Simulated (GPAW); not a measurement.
Write an ASE script for GPAW 26.7.0 that does the following.

| Item | Value |
| --- | --- |
| Task | relaxation of cell and atoms |
| Functional | PBEsol |
| Potentials or basis | PAW data sets generated in the run's folder for this functional |
| Cutoff | 600 eV |
| Basis | pw |
| k mesh | 8 × 8 × 8 |
| Occupations | fermi-dirac, width 0.05 eV |
| Spin | no spin polarisation |
| Maxiter | 150 |
| Optimizer | BFGS |
| Fmax | 0.02 eV/Å |
| Max steps | 60 |
| Convergence | density=1e-05 forces=0.0001 |

Crystal: GaGe.

```xyz
2
Lattice="0.0000 2.8978 2.8978 2.8978 0.0000 2.8978 2.8978 2.8978 0.0000" Properties=species:S:1:pos:R:3 pbc="T T T"
Ge    0.0000    0.0000    0.0000
Ga    1.4489    1.4489    1.4489
```

The cell comes from a database or a generator and needn't be the stable form of this composition.

One way to write it, as run:

run.py

```python
from ase import Atoms
from ase.filters import FrechetCellFilter
from ase.io import write
from ase.optimize import BFGS
from gpaw import GPAW, PW, setup_paths

setup_paths.insert(0, '.')

atoms = Atoms(['Ge', 'Ga'],
              cell=[[0.0, 2.897844, 2.897844],
                    [2.897844, 0.0, 2.897844],
                    [2.897844, 2.897844, 0.0]],
              scaled_positions=[[0.0, 0.0, 0.0],
                                [0.25, 0.25, 0.25]],
              pbc=True)

calc = GPAW(mode=PW(600),
            xc='PBEsol',
            kpts={'size': (8, 8, 8), 'gamma': True},
            occupations={'name': 'fermi-dirac', 'width': 0.05},
            nbands=11,
            convergence={'density': 1e-05, 'forces': 0.0001},
            maxiter=150,
            txt='gpaw.txt')
atoms.calc = calc
opt = BFGS(FrechetCellFilter(atoms), trajectory='relax.traj', logfile='-')
done = opt.run(fmax=0.02, steps=60)
calc.write('gs.gpw')
write('result.traj', atoms)
print('Converged:', done)
print('Cell:', atoms.cell.cellpar().round(4))
print('Volume:', round(atoms.get_volume(), 4))
print(atoms.get_scaled_positions().round(5))
```

Potentials or basis: PAW data sets generated in the run's folder for this functional, pw.

Run with:

```console
$ gpaw-setup -f PBEsol Ga Ge
$ OMP_NUM_THREADS=1 python run.py
```

It gave:

The relaxed volume is 23.49 Å³/atom, the relaxed cell is a = 4.050 Å, b = 4.050 Å, c = 4.050 Å, α = 60.00°, β = 60.00°, γ = 60.00° and the space group after relaxing (to 0.05 Å) is F-43m (No. 216). The energy gained by relaxing is 4.6 meV/atom and the ionic steps are 3. The pressure after relaxing is 0.1 GPa and the band gap on the k mesh is none (metal or under the smearing width).

Caveat: the real-space grid changes only in steps as the cell moves.

Run time: 24 s on 1 thread of Arm Neoverse V2 (shared host), peak memory 0.17 GiB.
